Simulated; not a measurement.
**Bh⁴⁺ in [Rn] 5f14 6d3: an all-electron calculation**

Wanted: eigenvalues, radial structure and energy terms of the bohrium ion Bh4+.

Program: a radial shooting solver on a logarithmic mesh, Libxc functionals. Level of theory: non-relativistic Kohn-Sham, PBE, spin-unpolarised, spherical densities, point nucleus. These are calculated values, not measurements, unless marked.

### Step 1. The atom as given

| Quantity | Value |
| --- | --- |
| element | bohrium (Z = 107) |
| charge | +4 |
| electrons | 103 |
| configuration | [Rn] 5f14 6d3 |

The outer shells:

Bh⁴⁺
```
[Rn] core
5f [↑↓][↑↓][↑↓][↑↓][↑↓][↑↓][↑↓]
6d [↑ ][↑ ][↑ ][  ][  ]
```

In the logs a row gives level, spin channel, occupation and eigenvalue; Etot, Ekin, Encl (electron-nucleus), Eh (Hartree) and Exc are energies, all in hartree; err is the last residual, it the number of iterations.

### Step 2. Self-consistent calculation

Input:

```text
Z 107
configuration [Rn] 5f14 6d3 7s0 7p0 6f0 7d0
relativity non-relativistic
functional pbe,pbe
spin unpolarised
nucleus point
```

The log of the run:

```text
1s      1   2.0000       -5053.43269418
2s      1   2.0000        -905.00895853
2p      1   6.0000        -880.07307269
3s      1   2.0000        -240.85577230
3p      1   6.0000        -228.23779605
3d      1  10.0000        -204.65125986
4s      1   2.0000         -66.94918875
4p      1   6.0000         -60.81056250
4d      1  10.0000         -49.28245799
4f      1  14.0000         -33.07097077
5s      1   2.0000         -16.59728685
5p      1   6.0000         -13.98338910
5d      1  10.0000          -9.27079588
5f      1  14.0000          -3.40386786
6s      1   2.0000          -3.66070518
6p      1   6.0000          -2.85380975
6d      1   3.0000          -1.61536057
7s      1   0.0000          -1.22941699
7p      1   0.0000          -1.01163830
6f      1   0.0000          -0.66719879
7d      1   0.0000          -0.68466832
Etot -36736.1514221438
Ekin 36729.92137441691
Encl -86983.70360052909
Eh 14074.440882536255
Exc -556.8100785678771
err 1.3901682678585059e-08
it 14
```

### Step 3. Orbitals and density

Sizes of the orbitals, from the radial functions (bohr):

```tsv
level	occupation	energy (eV)	<r>	outermost maximum (interpolated)	90 % within	nodes
1s	2	-137511	0.01412	0.00938	0.0251	0
2s	2	-24627	0.05876	0.0505	0.0899	1
2p	6	-23948	0.04946	0.0390	0.0796	0
3s	2	-6554.0	0.1446	0.135	0.210	2
3p	6	-6210.7	0.1366	0.126	0.203	1
3d	10	-5568.8	0.1177	0.0979	0.181	0
4s	2	-1821.8	0.3005	0.289	0.426	3
4p	6	-1654.7	0.2978	0.285	0.427	2
4d	10	-1341.0	0.2895	0.271	0.424	1
4f	14	-899.91	0.2686	0.223	0.408	0
5s	2	-451.64	0.5954	0.572	0.836	4
5p	6	-380.51	0.6121	0.583	0.866	3
5d	10	-252.27	0.6539	0.606	0.942	2
6s	2	-99.613	1.285	1.19	1.81	5
5f	14	-92.624	0.7853	0.664	1.19	1
6p	6	-77.656	1.402	1.27	2.00	4
6d	3	-43.956	1.779	1.54	2.60	3
7s	0	-33.454	2.807	2.64	3.92	6
7p	0	-27.528	3.141	2.96	4.39	5
6f	0	-18.155	3.253	2.84	4.80	2
```

Radial density 4πr²ρ:

```tsv
r (bohr)	4πr²ρ (e/bohr)
0.000641	4.001
0.00104	9.604
0.00166	21.60
0.00266	44.82
0.00427	81.89
0.00684	122.8
0.0110	139.9
0.0176	131.0
0.0284	165.0
0.0456	204.3
0.0731	180.3
0.117	203.3
0.188	148.8
0.301	131.0
0.483	62.93
0.780	44.61
1.25	15.96
2.01	3.959
3.21	0.2157
```

Radial Coulomb (F) and exchange (G) integrals, eV:

```tsv
integral	shells	value
F0	6d, 6d	13.787
F2	6d, 6d	7.498
F4	6d, 6d	5.076
F0	6d, 6p	15.235
F2	6d, 6p	7.958
G1	6d, 6p	9.593
G3	6d, 6p	6.057
F0	6d, 5f	17.069
F2	6d, 5f	5.106
F4	6d, 5f	2.540
```

X-ray form factor f at sin θ/λ (1/Å): 0.05: 102.11, 0.15: 95.79, 0.25: 86.34, 0.4: 72.47, 0.6: 58.38, 1: 40.87, 1.5: 29.59.

### Step 4. Summary of results

| quantity | value |
| --- | --- |
| total energy | -36736.1514 hartree |
| exchange-correlation share of it | 1.52 % |
| −T/E | 0.9998 |
| highest occupied level | 6d, -43.956 eV |
| most extended occupied level | 6d, <r> = 1.78 bohr |
| radius at density 0.001 e/bohr³ | 3.38 bohr |
| maxima of the radial density | 5 |
| ionisation energy, NIST | 49.0 (semi-emp.) eV |

The radial density shows 5 maxima for 6 occupied principal shells; where shells overlap, one shows as a shoulder or not at all. −T/E = 0.9998, near the virial value of 1. The top level binds by 43.956 eV, 90 % of the NIST ionisation energy of 49.0 eV; the potential of a semilocal functional falls off too fast, so its top eigenvalue is too shallow. Relativity is left out here, which matters for elements this heavy. Spin polarisation and multiplet splitting are left out.

Time and hardware: the run behind this took 0.17 s of wall time on one thread (processor not recorded).
